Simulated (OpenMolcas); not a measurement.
# Tc²⁺ among point charges: CASSCF levels and susceptibility

How does a field of 8 point charges split the states of Tc²⁺, and what χT follows?

The numbers are computed with OpenMolcas 26.06 (state-averaged CASSCF, spin-orbit coupling by RASSI with atomic mean-field integrals), except any that are marked as measured or tabulated.

1 further run of the same task is left out (it didn't finish).

## 1. The system

| Quantity | Value |
| --- | --- |
| Species | Tc²⁺ (technetium, Z = 43, 41 electrons) |
| Basis | ANO-RCC-VDZP [6s5p3d1f], 43 functions |
| Scalar Hamiltonian | DKH2, point nucleus |
| Inactive shells | 1s 2s 2p 3s 3p 3d 4s 4p |
| Active space | 5 electrons in 5 orbitals (4d) |
| Some configurations of this space | 4d5 |
| Orbitals | optimised for each spin and parity, averaged over all roots |

The outer shells:

4d5
```
4d [↑ ][↑ ][↑ ][↑ ][↑ ]
```

The ion sits among 8 point charges of -1.2 e arranged as a cube (Oh), 1.79 Å from the ion. The active orbitals were held to one l.

Each step is its own input file, run in one work folder so that later steps find the files of earlier ones. Labels, J, g values, rates, χT and fits are worked out afterwards by a script from the matrices that RASSI stores. The input lists half of the charges; inversion (Group=XYZ) makes the rest.

## 2. Basis and integrals

The input, a.inp:

```
&GATEWAY
Coord
1

Tc 0.0 0.0 0.0
Basis=ANO-RCC-VDZP
Group=XYZ
NoMove
AngMom=0.0 0.0 0.0
AMFI
XField
4 Angstrom 0
1.033457 1.033457 1.033457 -1.200000
1.033457 1.033457 -1.033457 -1.200000
1.033457 -1.033457 1.033457 -1.200000
1.033457 -1.033457 -1.033457 -1.200000
&SEWARD
```

Run with:

```console
OMP_NUM_THREADS=1 MOLCAS_MEM=1689 MOLCAS_PROJECT=a pymolcas a.inp > a.log
```

The log of the run:

```text
Basis set label: TC.ANO-RCC...6S5P3D1F.

      Electronic valence basis set:
      ------------------
      Associated Effective Charge  43.000000 au
      Associated Actual Charge     43.000000 au
      Nuclear Model: Point charge

      Shell  nPrim  nBasis  Cartesian Spherical Contaminant
         s      21       6        X
         p      18       5        X
         d      13       3                 X
         f       6       1                 X
                  Relativistic Douglas-Kroll-Hess integrals:
                    - DKH order of Hamiltonian: 2
                    - DKH order of Properties : 0
                  Atomic mean-field integrals
```

## 3. CASSCF: sextets of even parity, 1 root

The input, a.inp:

```
&RASSCF
FileOrb=start.orb
Symmetry=1
Spin=6
nActEl=5 0 0
Inactive=9 9
Ras2=5 0
CIRoot=1 1 1
SDav=1
CIMx=300
Iter=120 100
PrWF=0.3
OrbListing=Nothing
MaxOrb=0
SupSym
1
15 4 5 6 7 8 10 11 12 13 14 17 18 19 20 21
0
>>> COPY $Project.JobIph JOB001
```

start.orb holds the contracted functions of the basis, ordered by shell, or the orbitals of the step before.

The log of the run:

```text
Wave function specifications:
      -----------------------------

      Number of closed shell electrons          36
      Number of electrons in active shells       5
      Max number of holes in RAS1 space          0
      Max nr of electrons in RAS3 space          0
      Number of inactive orbitals               18
      Number of active orbitals                  5
      Number of secondary orbitals              20
      Spin quantum number                      2.5
      State symmetry                             1
Orbital specifications:
      -----------------------

      Symmetry species                           1   2
                                                ag  au
      Frozen orbitals                            0   0
      Inactive orbitals                          9   9
      Active orbitals                            5   0
      RAS1 orbitals                              0   0
      RAS2 orbitals                              5   0
      RAS3 orbitals                              0   0
      Secondary orbitals                         7  13
      Deleted orbitals                           0   0
      Number of basis functions                 21  22
      Number of CSFs                             1
      Number of root(s) required                 1
      Iter CI   SX   CI       RASSCF       Energy    max ROT     max BLB   max BLB  Level Ln srch  Step   QN
          iter iter root      energy       change     param      element    value   shift minimum  type update
 Nr of preliminary CI iterations:   1
      Total energies have been shifted. Add                -4000.00 au
        1   1    7    1  -287.47588737    0.00E+00   8.91E-02    7  13 2 -6.61E-02*  0.00   0.00    SX    NO
        2   1    7    1  -287.49433620   -1.84E-02*  5.90E-02    8  14 2  3.76E-02*  0.00   0.00    SX    NO
        3   1    6    1  -287.49670185   -2.37E-03*  2.76E-02    8  14 2 -3.13E-02*  0.00   0.00    SX    NO
        4   1    6    1  -287.49753496   -8.33E-04*  2.11E-02    9  15 2  2.19E-02*  0.00   0.00    SX    NO
        5   1    6    1  -287.49790020   -3.65E-04*  8.72E-03    9  15 2 -1.66E-02*  0.00   0.57    LS   YES
        6   1    5    1  -287.49836975   -4.70E-04*  8.43E-04   10  17 1  7.06E-04*  0.00   1.04    QN   YES
        7   1    4    1  -287.49837255   -2.79E-06* -3.34E-04    9  19 2  1.54E-04*  0.00   1.25    QN   YES
        8   1    3    1  -287.49837273   -1.83E-07*  1.92E-05   12  19 1 -1.26E-05   0.00   1.03    QN   YES
        9   1    3    1  -287.49837273   -6.68E-10   1.11E-06    9  19 2  1.06E-06   0.00   1.07    QN   YES
      Convergence after  9 iterations
       10   1    3    1  -287.49837273   -4.55E-12   1.11E-06    9  15 2 -1.86E-07   0.00   1.07    QN   YES
      Natural orbitals and occupation numbers for root  1
      sym 1:   1.000000   1.000000   1.000000   1.000000   1.000000
::    RASSCF root number  1 Total energy:  -4287.49837273
```

## 4. Reference wave functions, quartets of even parity, 24 roots

The input, a.inp:

```
&RASSCF
FileOrb=start.orb
Symmetry=1
Spin=4
nActEl=5 0 0
Inactive=9 9
Ras2=5 0
CIRoot=24 24 1
SDav=24
CIMx=300
Iter=120 100
PrWF=0.3
OrbListing=Nothing
MaxOrb=0
SupSym
1
15 4 5 6 7 8 10 11 12 13 14 17 18 19 20 21
0
>>> COPY $Project.JobIph JOB002
```

The log of the run:

```text
Wave function specifications:
      -----------------------------

      Number of closed shell electrons          36
      Number of electrons in active shells       5
      Max number of holes in RAS1 space          0
      Max nr of electrons in RAS3 space          0
      Number of inactive orbitals               18
      Number of active orbitals                  5
      Number of secondary orbitals              20
      Spin quantum number                      1.5
      State symmetry                             1
Orbital specifications:
      -----------------------

      Symmetry species                           1   2
                                                ag  au
      Frozen orbitals                            0   0
      Inactive orbitals                          9   9
      Active orbitals                            5   0
      RAS1 orbitals                              0   0
      RAS2 orbitals                              5   0
      RAS3 orbitals                              0   0
      Secondary orbitals                         7  13
      Deleted orbitals                           0   0
      Number of basis functions                 21  22
      Number of CSFs                            24
      Number of root(s) required                24
      Iter CI   SX   CI       RASSCF       Energy    max ROT     max BLB   max BLB  Level Ln srch  Step   QN
          iter iter root      energy       change     param      element    value   shift minimum  type update
 Nr of preliminary CI iterations:   1
      Total energies have been shifted. Add                -4000.00 au
        1   1    4    0  -287.36526104    0.00E+00  -2.21E-02   10  17 1 -1.49E-02*  0.00   0.00    SX    NO
        2   1    6    0  -287.36592798   -6.67E-04*  1.36E-02    9  13 2 -1.72E-02*  0.00   0.00    SX    NO
        3   1    6    0  -287.36609846   -1.70E-04*  1.03E-02    9  13 2  1.04E-02*  0.00   0.00    SX    NO
        4   1    6    0  -287.36618413   -8.57E-05*  7.81E-03    9  13 2 -8.26E-03*  0.00   0.00    SX    NO
        5   1    6    0  -287.36623520   -5.11E-05*  3.31E-03    9  13 2  6.18E-03*  0.00   0.57    LS   YES
        6   1    4    0  -287.36630112   -6.59E-05*  4.95E-05    9  13 2  7.17E-05   0.00   1.01    QN   YES
        7   1    3    0  -287.36630113   -1.29E-08*  3.06E-06    9  15 1  3.19E-06   0.00   1.02    QN   YES
        8   1    3    0  -287.36630113   -4.18E-11   6.80E-07    9  15 1  5.18E-07   0.00   1.16    QN   YES
      Convergence after  8 iterations
        9   1    3    0  -287.36630113    4.55E-12   6.80E-07    9  15 1 -3.68E-08   0.00   1.16    QN   YES
      Natural orbitals and occupation numbers for root  1
      sym 1:   0.982365   0.041851   1.958521   0.994705   1.022559
      Natural orbitals and occupation numbers for root  2
      sym 1:   1.102106   0.994487   1.880244   0.121633   0.901531
      Natural orbitals and occupation numbers for root  3
      sym 1:   0.918991   0.993388   1.085760   1.896464   0.105397
::    RASSCF root number  1 Total energy:  -4287.45301999
::    RASSCF root number  2 Total energy:  -4287.45301999
::    RASSCF root number  3 Total energy:  -4287.45301999
::    RASSCF root number  4 Total energy:  -4287.43013241
::    RASSCF root number  5 Total energy:  -4287.43013241
::    RASSCF root number  6 Total energy:  -4287.43013241
::    RASSCF root number  7 Total energy:  -4287.39807638
::    RASSCF root number  8 Total energy:  -4287.39652986
::    RASSCF root number  9 Total energy:  -4287.39652986
::    RASSCF root number 10 Total energy:  -4287.37880060
::    RASSCF root number 11 Total energy:  -4287.37880060
::    RASSCF root number 12 Total energy:  -4287.37880060
::    RASSCF root number 13 Total energy:  -4287.37203454
::    RASSCF root number 14 Total energy:  -4287.37203454
::    RASSCF root number 15 Total energy:  -4287.33863774
::    RASSCF root number 16 Total energy:  -4287.33625938
::    RASSCF root number 17 Total energy:  -4287.33625938
::    RASSCF root number 18 Total energy:  -4287.33625938
::    RASSCF root number 19 Total energy:  -4287.29820903
::    RASSCF root number 20 Total energy:  -4287.29820903
::    RASSCF root number 21 Total energy:  -4287.29820903
::    RASSCF root number 22 Total energy:  -4287.27603999
::    RASSCF root number 23 Total energy:  -4287.27603999
::    RASSCF root number 24 Total energy:  -4287.27603999
```

## 5. Reference wave functions, doublets of even parity, 75 roots

The input, a.inp:

```
&RASSCF
FileOrb=start.orb
Symmetry=1
Spin=2
nActEl=5 0 0
Inactive=9 9
Ras2=5 0
CIRoot=75 75 1
SDav=75
CIMx=300
Iter=120 100
PrWF=0.3
OrbListing=Nothing
MaxOrb=0
SupSym
1
15 4 5 6 7 8 10 11 12 13 14 17 18 19 20 21
0
>>> COPY $Project.JobIph JOB003
```

The log of the run:

```text
Wave function specifications:
      -----------------------------

      Number of closed shell electrons          36
      Number of electrons in active shells       5
      Max number of holes in RAS1 space          0
      Max nr of electrons in RAS3 space          0
      Number of inactive orbitals               18
      Number of active orbitals                  5
      Number of secondary orbitals              20
      Spin quantum number                      0.5
      State symmetry                             1
Orbital specifications:
      -----------------------

      Symmetry species                           1   2
                                                ag  au
      Frozen orbitals                            0   0
      Inactive orbitals                          9   9
      Active orbitals                            5   0
      RAS1 orbitals                              0   0
      RAS2 orbitals                              5   0
      RAS3 orbitals                              0   0
      Secondary orbitals                         7  13
      Deleted orbitals                           0   0
      Number of basis functions                 21  22
      Number of CSFs                            75
      Number of root(s) required                75
      Iter CI   SX   CI       RASSCF       Energy    max ROT     max BLB   max BLB  Level Ln srch  Step   QN
          iter iter root      energy       change     param      element    value   shift minimum  type update
 Nr of preliminary CI iterations:   1
      Total energies have been shifted. Add                -4000.00 au
        1   1    4    0  -287.28767975    0.00E+00  -1.29E-02   11  18 1 -8.93E-03*  0.00   0.00    SX    NO
        2   1    6    0  -287.28791562   -2.36E-04*  8.66E-03    9  13 2 -1.02E-02*  0.00   0.00    SX    NO
        3   1    6    0  -287.28797402   -5.84E-05*  6.56E-03    9  13 2  6.31E-03*  0.00   0.00    SX    NO
        4   1    6    0  -287.28800492   -3.09E-05*  5.06E-03    9  13 2 -5.09E-03*  0.00   0.00    SX    NO
        5   1    6    0  -287.28802359   -1.87E-05*  2.18E-03    9  13 2  3.87E-03*  0.00   0.57    LS   YES
        6   1    4    0  -287.28804990   -2.63E-05*  2.68E-05   11  18 1 -2.63E-05   0.00   1.01    QN   YES
        7   1    3    0  -287.28804990   -2.78E-09   2.94E-06    9  15 1  2.68E-06   0.00   1.06    QN   YES
      Convergence after  7 iterations
        8   1    3    0  -287.28804990   -4.46E-11   2.94E-06    9  13 2 -4.92E-07   0.00   1.06    QN   YES
      Natural orbitals and occupation numbers for root  1
      sym 1:   0.947585   0.075846   1.918582   1.981637   0.076351
      Natural orbitals and occupation numbers for root  2
      sym 1:   1.981617   0.947745   1.918712   0.075720   0.076205
      Natural orbitals and occupation numbers for root  3
      sym 1:   1.917386   0.077309   1.981823   0.077360   0.946121
::    RASSCF root number  1 Total energy:  -4287.45120567
::    RASSCF root number  2 Total energy:  -4287.45120567
::    RASSCF root number  3 Total energy:  -4287.45120567
::    RASSCF root number  4 Total energy:  -4287.40426465
::    RASSCF root number  5 Total energy:  -4287.40426465
::    RASSCF root number  6 Total energy:  -4287.40426465
::    RASSCF root number  7 Total energy:  -4287.40104313
::    RASSCF root number  8 Total energy:  -4287.39342012
::    RASSCF root number  9 Total energy:  -4287.39342012
::    RASSCF root number 10 Total energy:  -4287.39342012
::    RASSCF root number 11 Total energy:  -4287.38485884
::    RASSCF root number 12 Total energy:  -4287.38485884
::    RASSCF root number 13 Total energy:  -4287.36563666
::    RASSCF root number 14 Total energy:  -4287.36563666
::    RASSCF root number 15 Total energy:  -4287.36563666
::    RASSCF root number 16 Total energy:  -4287.35698176
::    RASSCF root number 17 Total energy:  -4287.35625684
::    RASSCF root number 18 Total energy:  -4287.35625684
::    RASSCF root number 19 Total energy:  -4287.35625684
::    RASSCF root number 20 Total energy:  -4287.34709531
::    RASSCF root number 21 Total energy:  -4287.34709531
::    RASSCF root number 22 Total energy:  -4287.34150583
::    RASSCF root number 23 Total energy:  -4287.34150582
::    RASSCF root number 24 Total energy:  -4287.34150582
::    RASSCF root number 25 Total energy:  -4287.33846432
::    RASSCF root number 26 Total energy:  -4287.32346071
::    RASSCF root number 27 Total energy:  -4287.32346071
::    RASSCF root number 28 Total energy:  -4287.32005201
::    RASSCF root number 29 Total energy:  -4287.32005201
::    RASSCF root number 30 Total energy:  -4287.32005201
```

[end of part 1 of 2]

The OpenMolcas run behind this took 34 s of wall time on one thread (processor not recorded).
